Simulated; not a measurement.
# BaTi2Bi2O: guest atoms put in, part 2 of 3

Aim: for BaTi2Bi2O, relax the crystal and test it as a host for Zn.

DFT r2SCAN, scalar-relativistic, plane waves, PAW. The steps go on from the part before.

## Step 3: Relaxing cell and atoms

The input, input.yaml:

```yaml
crystal:
  lattice:
    - [4.115314, 0.0, 0.0]
    - [0.0, 4.115314, 0.0]
    - [0.0, 0.0, 8.707278]
  atoms:
    - { symbol: Ba, position: [0.5, 0.5, 0.5] }
    - { symbol: Ti, position: [0.0, 0.5, 0.0], spin: 0.4 }
    - { symbol: Ti, position: [0.5, 0.0, 0.0], spin: 0.4 }
    - { symbol: Bi, position: [0.0, 0.0, 0.247564] }
    - { symbol: Bi, position: [0.0, 0.0, 0.752436] }
    - { symbol: O, position: [0.5, 0.5, 0.0] }
basis:
  ecutwfc: 500
kpoints:
  mp_grid: { grid: [8, 8, 4] }
hamiltonian:
  xc: r2scan
scf:
  occupations: { method: gaussian, width: 0.1 }
output:
  forces: true
  stress: true
  eigenvalues: true
  populations: true
  write_density: true
  write_potential: true
  elf: true
  volumetric_format: npy
magnetization:
  spin_polarized: true
relax:
  adjacent_minimum: "off"
  f_tol: 0.02
  max_steps: 70
  cell: { stress_tol: 0.1 }
```

Command:

```bash
> dft run input.yaml --threads 2 --pin off --max-ram 5120MiB --backend cpu --events-out ev --progress --plain --runs-dir out
```

Log:

```text
Warning: RAYON_NUM_THREADS=2 ignored (pool sized by the plan → 2); use --threads N
Engine: dft, x86_64-unknown-linux-gnu
Pseudopotentials: kind: paw
Pseudopotential: Ba, paw, valence charge 10, recommended cutoff 500 eV (meta_gga), Ba.paw
Pseudopotential: Ti, paw, valence charge 12, recommended cutoff 500 eV (meta_gga), Ti.paw
Pseudopotential: Bi, paw, valence charge 15, recommended cutoff 500 eV (meta_gga), Bi.paw
Pseudopotential: O, paw, valence charge 6, recommended cutoff 500 eV (meta_gga), O.paw
Functional definition: r2SCAN
  parameter k0 = 0.174
  parameter k1 = 0.065
  parameter a1 = 4.9479
  exchange = r2scan_x(k0 = k0, k1 = k1, a1 = a1)
  correlation = r2scan_c
Crystal: 6 atoms, lattice volume = 147.465 Å³
Basis set: ecut = 500 eV, 3767 PW (Γ), exchange–correlation on 128×128×256 points (64 copies of the dense FFT grid, shifted against one another)
Bands: 43, of which v1, the nominal top of the filled ones, is band 35 counted from 1 (34 counted from 0)
Symmetry: 16 space group operations
Space group: P4/mmm (ITA 123), of the structure as read, at distance tolerance 5.3e-5 Å
Magnetic group: BNS 123.339 (UNI 999), of the structure as read, at distance tolerance 5.3e-5 Å
k-points: 45 of 256
Non-local potential: Ba, projectors of the file, l = 0: 3, l = 1: 2, l = 2: 2, l = 3: 2
Non-local potential: Ti, projectors of the file, l = 0: 3, l = 1: 2, l = 2: 3, l = 3: 1
Non-local potential: Bi, projectors of the file, l = 0: 2, l = 1: 2, l = 2: 2, l = 3: 2
Non-local potential: O, projectors of the file, l = 0: 2, l = 1: 2, l = 2: 1
PAW form: soft (Blöchl's): semilocal exchange-correlation on the pseudo side does not see the compensation charge
PAW frozen core: Ba, regenerated for the run's functional (the file was generated under x = pbe(κ = 0.804, μ = 0.2195149727645171), c = pbe(β = 0.06672455060314922))
PAW frozen core: Ti, regenerated for the run's functional (the file was generated under x = pbe(κ = 0.804, μ = 0.2195149727645171), c = pbe(β = 0.06672455060314922))
PAW frozen core: Bi, regenerated for the run's functional (the file was generated under x = pbe(κ = 0.804, μ = 0.2195149727645171), c = pbe(β = 0.06672455060314922))
PAW frozen core: O, regenerated for the run's functional (the file was generated under x = pbe(κ = 0.804, μ = 0.2195149727645171), c = pbe(β = 0.06672455060314922))
PAW one-centre angular grid: Ba, 302 points (default); XC on 160 Gauss nodes
PAW one-centre angular grid: Ti, 590 points (default); XC on 160 Gauss nodes
PAW one-centre angular grid: Bi, 590 points (default); XC on 160 Gauss nodes
PAW one-centre angular grid: O, 302 points (default); XC on 160 Gauss nodes
Initial density: superposition of atomic densities (chi_scale 0.1, normalization cell, long waves 24 % of neutral atoms (reshape's long-wave potential 1.24 eV rms, cloud 2.81 Å wide))
Starting moments: Σ|m| = 0.8 μB on 2 of 6 sites
Initial wavefunctions: pseudopotential atomic-orbital guess
Functional: x = r2scan, c = r2scan; τ floored in thin density (d = 2e-4 eV/Å³)
SCF iter   1: F=—  HF=-36381.688603 eV  |F-HF|=—  |Δ(HF+E_count)|=         —  Δρ=6.75e-2 (↑6.75e-2 ↓5.56e-2)  dr2=1.53e2  dr2_τ=1.90e-1  dr2_m=9.91e-2  M=0.119 μB ∫|m|=0.337 μB  β_m=0.35  ethr=3.10e-3  ⟨swp⟩=16.0  Hψ=25612  notcnv=0
Mixer restart at iter 1: flushing history
preconditioner: auto → Kerker (q_TF=auto, 2.410 Å⁻¹)  [metal: Δε(μ)=0.033 eV  Ē_g=5.726 eV  σ=0.100 eV  W_gap=0.18  n_scr=38 (ndim 8)  ℏωp=15.0 eV  f_vac=0.000  D(μ)=2.26/eV (n_scr^D=8)]
spin=Collinear: Kerker preconditioning applied to the charge; magnetization (m = ρ↑ − ρ↓) channel mixes plain (no charge-response kernel on spin).
SCF iter   2: F=—  HF=-36373.799920 eV  |F-HF|=—  |Δ(HF+E_count)|=    7.89e0  Δρ=3.58e-2 (↑3.58e-2 ↓3.06e-2)  dr2=6.67e1  dr2_τ=3.91e-2  dr2_m=1.88e-2  M=0.314 μB ∫|m|=0.456 μB  β_m=0.30  ethr=3.10e-3  ⟨swp⟩=5.1  Hψ=9558  notcnv=0  defer=161  κ⁻¹=1.0e0(r=1)
SCF iter   3: F=—  HF=-36367.159963 eV  |F-HF|=—  |Δ(HF+E_count)|=    6.64e0  Δρ=2.36e-2 (↑2.36e-2 ↓2.03e-2)  dr2=4.77e0  dr2_τ=5.70e-2  dr2_m=7.39e-3  M=0.420 μB ∫|m|=0.496 μB  β_m=0.30  ethr=3.10e-3  ⟨swp⟩=10.3  Hψ=19697  notcnv=0  defer=169  κ⁻¹=2.4e-2(r=2)
SCF iter   4: F=—  HF=-36367.932099 eV  |F-HF|=—  |Δ(HF+E_count)|=   7.72e-1  Δρ=2.00e-2 (↑2.00e-2 ↓1.71e-2)  dr2=2.32e0  dr2_τ=1.80e-2  dr2_m=4.82e-3  M=0.416 μB ∫|m|=0.489 μB  β_m=1.00  ethr=3.10e-3  ⟨swp⟩=3.2  Hψ=5706  notcnv=0  defer=164  κ⁻¹=3.8e-3(r=3)
SCF iter   5: F=—  HF=-36369.659921 eV  |F-HF|=—  |Δ(HF+E_count)|=    1.73e0  Δρ=5.64e-3 (↑5.64e-3 ↓5.18e-3)  dr2=2.55e-1  dr2_τ=1.73e-3  dr2_m=1.54e-3  M=0.448 μB ∫|m|=0.536 μB  β_m=1.00  ethr=3.10e-3  ⟨swp⟩=6.0  Hψ=9374  notcnv=0  defer=169  κ⁻¹=4.0e-4(r=4)
SCF iter   6: F=—  HF=-36369.667629 eV  |F-HF|=—  |Δ(HF+E_count)|=         —  Δρ=4.85e-3 (↑4.85e-3 ↓4.04e-3)  dr2=1.56e-1  dr2_τ=1.00e-3  dr2_m=6.05e-3  M=0.612 μB ∫|m|=0.728 μB  β_m=1.00  ethr=3.64e-4  ⟨swp⟩=3.5  Hψ=6423  notcnv=0  defer=175
Mixer restart at iter 6: flushing history
SCF iter   7: F=—  HF=-36369.673202 eV  |F-HF|=—  |Δ(HF+E_count)|=   5.57e-3  Δρ=3.83e-3 (↑3.83e-3 ↓3.20e-3)  dr2=1.12e-1  dr2_τ=5.59e-4  dr2_m=2.93e-3  M=0.709 μB ∫|m|=0.853 μB  β_m=1.00  ethr=2.23e-4  ⟨swp⟩=2.3  Hψ=4277  notcnv=0  defer=174  κ⁻¹=1.0e0(r=1)
SCF iter   8: F=—  HF=-36369.688339 eV  |F-HF|=—  |Δ(HF+E_count)|=   1.51e-2  Δρ=2.01e-3 (↑2.01e-3 ↓1.43e-3)  dr2=1.42e-2  dr2_τ=1.80e-4  dr2_m=1.42e-3  M=1.160 μB ∫|m|=1.446 μB  β_m=1.00  ethr=1.60e-4  ⟨swp⟩=4.1  Hψ=8088  notcnv=0  defer=173  κ⁻¹=1.3e-2(r=2)
SCF iter   9: F=—  HF=-36369.678757 eV  |F-HF|=—  |Δ(HF+E_count)|=   9.58e-3  Δρ=1.40e-3 (↑1.26e-3 ↓1.40e-3)  dr2=6.89e-3  dr2_τ=1.07e-4  dr2_m=6.31e-4  M=1.225 μB ∫|m|=1.579 μB  β_m=1.00  ethr=2.03e-5  ⟨swp⟩=3.2  Hψ=7864  notcnv=0  defer=160  κ⁻¹=5.8e-3(r=3)
SCF iter  10: F=—  HF=-36369.682455 eV  |F-HF|=—  |Δ(HF+E_count)|=   3.70e-3  Δρ=1.42e-3 (↑1.42e-3 ↓6.99e-4)  dr2=1.06e-2  dr2_τ=7.79e-5  dr2_m=8.31e-4  M=1.204 μB ∫|m|=1.582 μB  β_m=1.00  ethr=9.84e-6  ⟨swp⟩=2.6  Hψ=7827  notcnv=0  defer=158  κ⁻¹=3.5e-3(r=4)
SCF iter  11: F=—  HF=-36369.682353 eV  |F-HF|=—  |Δ(HF+E_count)|=   1.02e-4  Δρ=1.43e-3 (↑1.43e-3 ↓7.05e-4)  dr2=1.07e-2  dr2_τ=7.97e-5  dr2_m=8.37e-4  M=1.205 μB ∫|m|=1.584 μB  β_m=1.00  ethr=9.84e-6  ⟨swp⟩=1.0  Hψ=3895  notcnv=0  defer=158  κ⁻¹=5.5e-6(r=5)
SCF iter  12: F=—  HF=-36369.685779 eV  |F-HF|=—  |Δ(HF+E_count)|=   3.43e-3  Δρ=5.84e-4 (↑4.18e-4 ↓5.84e-4)  dr2=1.01e-3  dr2_τ=2.46e-5  dr2_m=1.99e-4  M=1.168 μB ∫|m|=1.493 μB  β_m=1.00  ethr=9.84e-6  ⟨swp⟩=2.5  Hψ=6707  notcnv=0  defer=158  κ⁻¹=1.6e-6(r=6)
SCF iter  13: F=—  HF=-36369.685681 eV  |F-HF|=—  |Δ(HF+E_count)|=   9.77e-5  Δρ=2.22e-4 (↑2.22e-4 ↓2.20e-4)  dr2=5.36e-4  dr2_τ=4.04e-6  dr2_m=3.18e-5  M=1.155 μB ∫|m|=1.488 μB  β_m=1.00  ethr=1.44e-6  ⟨swp⟩=2.2  Hψ=7171  notcnv=0  defer=153  κ⁻¹=1.5e-6(r=7)
SCF iter  14: F=—  HF=-36369.685862 eV  |F-HF|=—  |Δ(HF+E_count)|=   1.81e-4  Δρ=1.84e-4 (↑1.71e-4 ↓1.84e-4)  dr2=2.10e-4  dr2_τ=3.60e-6  dr2_m=1.97e-5  M=1.157 μB ∫|m|=1.504 μB  β_m=1.00  ethr=7.65e-7  ⟨swp⟩=2.1  Hψ=6971  notcnv=0  defer=153  κ⁻¹=1.0e-6(r=8)
SCF iter  15: F=—  HF=-36369.685890 eV  |F-HF|=—  |Δ(HF+E_count)|=   2.81e-5  Δρ=9.01e-5 (↑8.05e-5 ↓9.01e-5)  dr2=4.75e-5  dr2_τ=5.45e-7  dr2_m=3.16e-6  M=1.159 μB ∫|m|=1.503 μB  β_m=1.00  ethr=3.00e-7  ⟨swp⟩=2.2  Hψ=5339  notcnv=0  defer=152  κ⁻¹=9.8e-7(r=8)
SCF iter  16: F=—  HF=-36369.685896 eV  |F-HF|=—  |Δ(HF+E_count)|=   5.76e-6  Δρ=3.68e-5 (↑3.35e-5 ↓3.68e-5)  dr2=8.12e-6  dr2_τ=1.07e-7  dr2_m=6.04e-7  M=1.160 μB ∫|m|=1.500 μB  β_m=1.00  ethr=6.78e-8  ⟨swp⟩=2.3  Hψ=7056  notcnv=0  defer=152  κ⁻¹=5.2e-6(r=8)
SCF iter  17: F=—  HF=-36369.685902 eV  |F-HF|=—  |Δ(HF+E_count)|=   6.12e-6  Δρ=1.69e-5 (↑1.64e-5 ↓1.69e-5)  dr2=1.38e-6  dr2_τ=3.24e-8  dr2_m=2.02e-7  M=1.159 μB ∫|m|=1.498 μB  β_m=1.00  ethr=1.16e-8  ⟨swp⟩=2.0  Hψ=6815  notcnv=0  defer=152  κ⁻¹=8.2e-6(r=8)
SCF iter  18: F=—  HF=-36369.685904 eV  |F-HF|=—  |Δ(HF+E_count)|=   1.90e-6  Δρ=9.91e-6 (↑7.74e-6 ↓9.91e-6)  dr2=3.51e-7  dr2_τ=3.92e-9  dr2_m=1.89e-8  M=1.159 μB ∫|m|=1.498 μB  β_m=1.00  ethr=1.97e-9  ⟨swp⟩=2.1  Hψ=6975  notcnv=0  defer=152  κ⁻¹=9.4e-6(r=8)
SCF iter  19: F=—  HF=-36369.685904 eV  |F-HF|=—  |Δ(HF+E_count)|=   3.60e-7  Δρ=6.14e-6 (↑6.14e-6 ↓5.37e-6)  dr2=1.59e-7  dr2_τ=1.89e-9  dr2_m=7.34e-9  M=1.158 μB ∫|m|=1.498 μB  β_m=1.00  ethr=5.02e-10  ⟨swp⟩=2.4  Hψ=7088  notcnv=0  defer=152  κ⁻¹=2.4e-6(r=8)
SCF iter  20: F=—  HF=-36369.685905 eV  |F-HF|=—  |Δ(HF+E_count)|=   5.62e-8  Δρ=2.07e-6 (↑2.07e-6 ↓1.98e-6)  dr2=1.35e-8  dr2_τ=2.32e-10  dr2_m=2.08e-9  M=1.158 μB ∫|m|=1.498 μB  β_m=1.00  ethr=2.27e-10  ⟨swp⟩=2.2  Hψ=6831  notcnv=0  defer=152  κ⁻¹=5.9e-6(r=8)
SCF iter  21: F=—  HF=-36369.685905 eV  |F-HF|=—  |Δ(HF+E_count)|=   3.70e-8  Δρ=1.25e-6 (↑1.10e-6 ↓1.25e-6)  dr2=6.87e-9  dr2_τ=8.79e-11  dr2_m=2.62e-10  M=1.159 μB ∫|m|=1.498 μB  β_m=1.00  ethr=1.93e-11  ⟨swp⟩=2.2  Hψ=7081  notcnv=0  defer=152  κ⁻¹=5.2e-6(r=8)
SCF iter  22: F=-36369.685905 eV  HF=-36369.685905 eV  |F-HF|=3.70e-9  |Δ(HF+E_count)|=   9.31e-9  Δρ=9.62e-7 (↑9.01e-7 ↓9.62e-7)  dr2=9.53e-9  dr2_τ=4.86e-11  dr2_m=2.23e-11  M=1.159 μB ∫|m|=1.498 μB  ethr=9.81e-12  ⟨swp⟩=18.9  Hψ=34827  notcnv=0
SCF 1 converged in 22 iterations: F = -36369.685905 eV  dr2 = 9.53e-9
relax step   1: F+E_penalty+E_count = -36369.68590455 eV  Δ(F+E_penalty+E_count) = +0.000e0 eV  max|allowed force component| = 2.243e-1 eV/Å  Δτ_max = 0.0000 Å  P = -1.131 GPa  Ω = 147.465 Å³  (22 SCF iters, dr2 threshold 1.00e-7 eV, accepted)
[... 23 lines left out ...]
relax step   2: F+E_penalty+E_count = -36369.70644413 eV  Δ(F+E_penalty+E_count) = -2.054e-2 eV  max|allowed force component| = 2.896e-1 eV/Å  Δτ_max = 0.0212 Å  P = +1.063 GPa  Ω = 143.357 Å³  energy of the carried Pulay correction = +1.236e-3 eV  (13 SCF iters, dr2 threshold 6.00e-7 eV, accepted)
[... 18 lines left out ...]
relax step   3: F+E_penalty+E_count = -36369.71648584 eV  Δ(F+E_penalty+E_count) = -1.004e-2 eV  max|allowed force component| = 5.178e-2 eV/Å  Δτ_max = 0.0316 Å  P = +0.235 GPa  Ω = 144.114 Å³  energy of the carried Pulay correction = +1.006e-3 eV  (11 SCF iters, dr2 threshold 6.00e-7 eV, accepted)
[... 18 lines left out ...]
relax step   4: F+E_penalty+E_count = -36369.71719335 eV  Δ(F+E_penalty+E_count) = -7.075e-4 eV  max|allowed force component| = 9.412e-4 eV/Å  Δτ_max = 0.0075 Å  P = -0.006 GPa  Ω = 144.742 Å³  energy of the carried Pulay correction = +8.155e-4 eV  (11 SCF iters, dr2 threshold 2.64e-7 eV, accepted)
[... 17 lines left out ...]
relax step   5: F+E_penalty+E_count = -36369.71639965 eV  Δ(F+E_penalty+E_count) = +7.937e-4 eV  max|allowed force component| = 1.105e-3 eV/Å  Δτ_max = 0.0000 Å  P = -0.008 GPa  Ω = 144.742 Å³  stress off target by 5.87e-2 GPa  SCF on the basis re-selected at this cell (its energy is not comparable with the rows above)  (12 SCF iters)
basis re-selected at this cell: Δ(F+E_penalty+E_count) = +7.937e-4 eV, ΔP = -0.002 GPa vs the last step (what re-selecting the basis moved, of the pressure what is left beyond the Pulay correction that the steps carried, after the strain that the cell walked since its last selection, with what the two solves' SCF thresholds leave and, on support functions, any second-order correction that the steps lacked; it is no measure of the basis error at this ecutwfc). This SCF's stress stands 5.87e-2 GPa from its target on what of the cell is left free (relax.cell.stress_tol is 1.00e-1 GPa) and its largest allowed force component is 1.10e-3 eV/Å (relax.f_tol is 2.00e-2 eV/Å): within both
SCF converged after 12 iterations
Stability not checked: this state was not tested for a lower state beside it, because the mixer in use, unlike msr1, does not test its closes by its own steps (another_mixer; see scf.mixing.algorithm and scf.lower_state_search)
Magnetization: 1.2236 μB (35.6118 up, 34.3882 down)
Absolute magnetization: 1.5600 μB (∫|ρ↑−ρ↓|, with the PAW one-centre terms)
Spin contamination: 0.0553 ħ² per cell (⟨S²⟩ above its minimum at these occupations)
Per-site moments (μB) at R_I (Å): [(-0.011390692891420027, 1.493226965195745), (0.4264138450108422, 0.8527740460460448), (0.42641384501084273, 0.8527740460460448), (-0.03321490083713321, 1.2152233352647377), (-0.03321490083713314, 1.215223335264737), (-0.013435862354946019, 0.8527740460460448)]
Free energy (F): -36369.716400 eV
Harris-Foulkes:  -36369.716400 eV  (|F-HF|=2.91e-11)
Internal energy: -36369.706786 eV  (E = F + TS)
E sigma→0 (E₀):  -36369.711593 eV
Entropy (-TS):   -0.009614 eV (-1.602 meV/atom)
Fermi energy:    11.673630 eV
--- Per-component energies (eV) ---
  E_band       = -612.406428
  E_kinetic    = 1498.514351
  E_local      = -7005.445798  (includes V_loc(G=0)·N_el)
  E_nonlocal   = 1236.797651
  E_hartree    = 2731.530013
  E_xc         = -698.645907
  E_vxc        = -832.607096  (∫ρ·V_xc dr)
  E_paw        = -28904.858479  (= ΣΔE_a)
  E_vpaw       = -1026.525768  (= ΣTr[D̂ρ^β])
  E_aug_tail   = 0.000694  (compensation charges beyond the density's cutoff)
  E_vtau       = 53.799844  (kinetic-family band-sum trace: ∫τ·v_τ [+ j·A + Jᵃ·Aᵃ] dr)
  E_ewald      = -5228.881967
  E_core_change = 1.282655  (= ΣΔE_core)
  E_smearing   = -0.009614  (= −TS)
  E_closure    = -0.000000  (closes the sum)
  Σ components = -36369.716400   (vs F -36369.716400, Δ=0.00e0)
--- Forces (eV/Å), atoms counted from 1 ---
  atom   1  Ba    -0.00000000    -0.00000000     0.00000000
  atom   2  Ti     0.00000000     0.00000000     0.00000000
  atom   3  Ti     0.00000000    -0.00000000    -0.00000000
  atom   4  Bi    -0.00000000     0.00000000    -0.00110499
  atom   5  Bi     0.00000000     0.00000000     0.00110499
  atom   6  O      0.00000000    -0.00000000    -0.00000000
  max |Σ_I F_I| component: 8.87e-29 eV/Å
--- Stress (GPa, compression-positive) ---
        0.017917       0.000000      -0.000000
        0.000000       0.017917      -0.000000
       -0.000000      -0.000000      -0.058721
  P = ⅓ Tr σ = -0.0076 GPa (-0.076 kbar)
--- Band table (eV; the first three rows and the last of 90) ---
  k-point 0 ↑: bands = ["-48.7230", "-48.6393", "-24.0491", "-24.0491", "-24.0329", "-23.9539", "-23.7045", "-23.7045", "-18.1534", "-11.4448", "-11.4448", "-11.4421", "-11.4421", "-11.4409", "-11.4339", "-11.4285", "-11.4038", "-11.4028", "-11.3976", "-9.7164", "-3.1361", "-2.7922", "-2.7922", "-0.3503", "0.5986", "6.1277", "6.1277", "6.4084", "6.6656", "9.5949", "9.5949", "9.6710", "10.0089", "11.2412", "11.4463", "11.7101", "11.7101", "12.2669", "12.6901", "12.6901", "13.2079", "13.3324", "13.5045"]
[... 3 lines left out ...]
--- Relaxed structure (4 steps of the walk, 4 accepted, 1 SCFs on fresh bases) ---
  F+E_penalty+E_count = -36369.71639965 eV   max|allowed force component| = 1.105e-3 eV/Å   (the final SCF, on the basis selected at the relaxed cell)
  cell:  # Å, volume = 144.7423 Å³
    - [4.1346620414353685, 1.5001937138427453e-34, 0.0]
    - [1.5001937138427453e-34, 4.1346620414353685, 0.0]
    - [0.0, 0.0, 8.466724073386802]
  atoms:
    - { symbol: Ba, position: [0.5, 0.5, 0.5000000000000001] }
    - { symbol: Ti, position: [-6.093632908094668e-38, 0.5, 0.0] }
    - { symbol: Ti, position: [0.5, -4.341713447017354e-37, 0.0] }
    - { symbol: Bi, position: [-1.1577902525379606e-35, -3.884690978910263e-37, 0.24789014357524047] }
    - { symbol: Bi, position: [-4.996778984637514e-36, 3.427668510803173e-37, 0.7521098564247597] }
    - { symbol: O, position: [0.5, 0.5, 0.0] }
--- Löwdin populations: 6 sites ---
  site symbol       q [e]    m [muB]
     0     Ba      8.3362     0.0015
     1     Ti     11.2311     0.7013
     2     Ti     11.2311     0.7013
     3     Bi     15.9761    -0.0882
     4     Bi     15.9761    -0.0882
     5      O      6.7465    -0.0212
  spilling = 0.007185 (of n_electrons = 70.000000)
```

Run time: 2.5 min. Hardware: 2 threads of Intel Xeon 6975P-C (Granite Rapids), shared host; peak memory 1.2 GiB.

Step by step:

```csv
step,energy from step 1 (eV/cell),largest force component (eV/Å),pressure (GPa),volume (Å³)
1,0.0000,0.2243,-1.13,147.46
2,-0.0205,0.2896,1.06,143.36
3,-0.0306,0.0518,0.23,144.11
4,-0.0313,0.0009,-0.01,144.74
5,-0.0305,0.0011,-0.01,144.74
```

Step 1 is the start. Step 5 repeats the geometry before it on a plane-wave basis chosen anew for that cell, so its energy need not be comparable with the rows above.

|  | before | after | change |
| --- | --- | --- | --- |
| a (Å) | 4.115 | 4.135 | +0.5 % |
| b (Å) | 4.115 | 4.135 | +0.5 % |
| c (Å) | 8.707 | 8.467 | -2.8 % |
| volume (Å³/atom) | 24.58 | 24.12 | -1.8 % |
| shortest distance (Å) | 2.058 | 2.067 | +0.5 % |
| space group (0.01 Å) | P4/mmm | P4/mmm | same |

The run keeps the 16 symmetry operations of the start, so it could not have lowered the symmetry.

Per atom:

| atom | moment in the atom's sphere (μB) | Löwdin electrons |
| --- | --- | --- |
| Ba1 | -0.01 | 8.34 |
| Ti2 | 0.43 | 11.23 |
| Ti3 | 0.43 | 11.23 |
| Bi4 | -0.03 | 15.98 |
| Bi5 | -0.03 | 15.98 |
| O6 | -0.01 | 6.75 |

The Löwdin counts miss 0.50 of the 70 electrons, which the atomic orbitals do not span, so they are no charges.

Density in a lattice plane of the grid's cell (edges 4.13 and 8.47 Å, at 0.500 of the third edge), which holds Ba and Ti and O.

Values in e/Å³, 12 rows by 6 columns:
```
 2.18  0.33  0.36  1.17  0.36  0.33
 0.13  0.08  0.05  0.06  0.05  0.08
 0.09  0.07  0.03  0.02  0.03  0.07
 0.06  0.06  0.09  0.15  0.09  0.06
 0.04  0.10  0.80  1.36  0.80  0.10
 0.03  0.18  1.39  0.31  1.39  0.18
 0.04  0.10  0.80  1.36  0.80  0.10
 0.06  0.06  0.09  0.15  0.09  0.06
 0.09  0.07  0.03  0.02  0.03  0.07
 0.13  0.08  0.05  0.06  0.05  0.08
 2.18  0.33  0.36  1.17  0.36  0.33
10.06  2.31  1.32  7.21  1.32  2.31
```
Columns run along the first of these edges and rows up along the second, over one cell in 6 and 12 even steps from the bottom left corner. Atoms in the plane (fractional): Ba at (0.50, 0.50), Ti at (1.00, 0.00), O at (0.50, 0.00).

ELF in the same plane.

Ten even steps from '0' (0.00) to '9' (0.87):
```
673189898137
530047874003
111002220011
332100000123
322100000122
221000000012
110025652001
001499999410
003896369830
004991019940
003896369830
001499999410
110025652001
221000000012
322100000122
332100000123
111002220011
530047874003
673189898137
045297379254
```
Columns run along the first of these edges and rows up along the second, over one cell in 12 and 20 even steps from the bottom left corner. Atoms in the plane (fractional): Ba at (0.50, 0.50), Ti at (1.00, 0.00), O at (0.50, 0.00).

Both are smooth fields of the valence electrons: close to the nuclei they are not physical.

Spin density (up less down) in a lattice plane of the grid's cell (edges 4.13 and 8.47 Å, at 0.500 of the third edge), which holds Ba and Ti and O.

Values in e/Å³, 12 rows by 6 columns:
```
 0.23  0.02  0.00 -0.01  0.00  0.02
 0.03  0.01  0.00  0.00  0.00  0.01
 0.00  0.00  0.00  0.00  0.00  0.00
 0.00  0.00  0.00  0.00  0.00  0.00
 0.00  0.00  0.00  0.00  0.00  0.00
 0.00  0.00  0.00  0.00  0.00  0.00
 0.00  0.00  0.00  0.00  0.00  0.00
 0.00  0.00  0.00  0.00  0.00  0.00
 0.00  0.00  0.00  0.00  0.00  0.00
 0.03  0.01  0.00  0.00  0.00  0.01
 0.23  0.02  0.00 -0.01  0.00  0.02
 0.49  0.04  0.00 -0.02  0.00  0.04
```
Columns run along the first of these edges and rows up along the second, over one cell in 6 and 12 even steps from the bottom left corner. Atoms in the plane (fractional): Ba at (0.50, 0.50), Ti at (1.00, 0.00), O at (0.50, 0.00).

Maxima of ELF outside the ion cores: 0.82 in the shell around O, 0.6 Å from O; 0.61 beside Bi, off the lines to its neighbours, 1.5 Å from Bi.

[end of part 2 of 3]
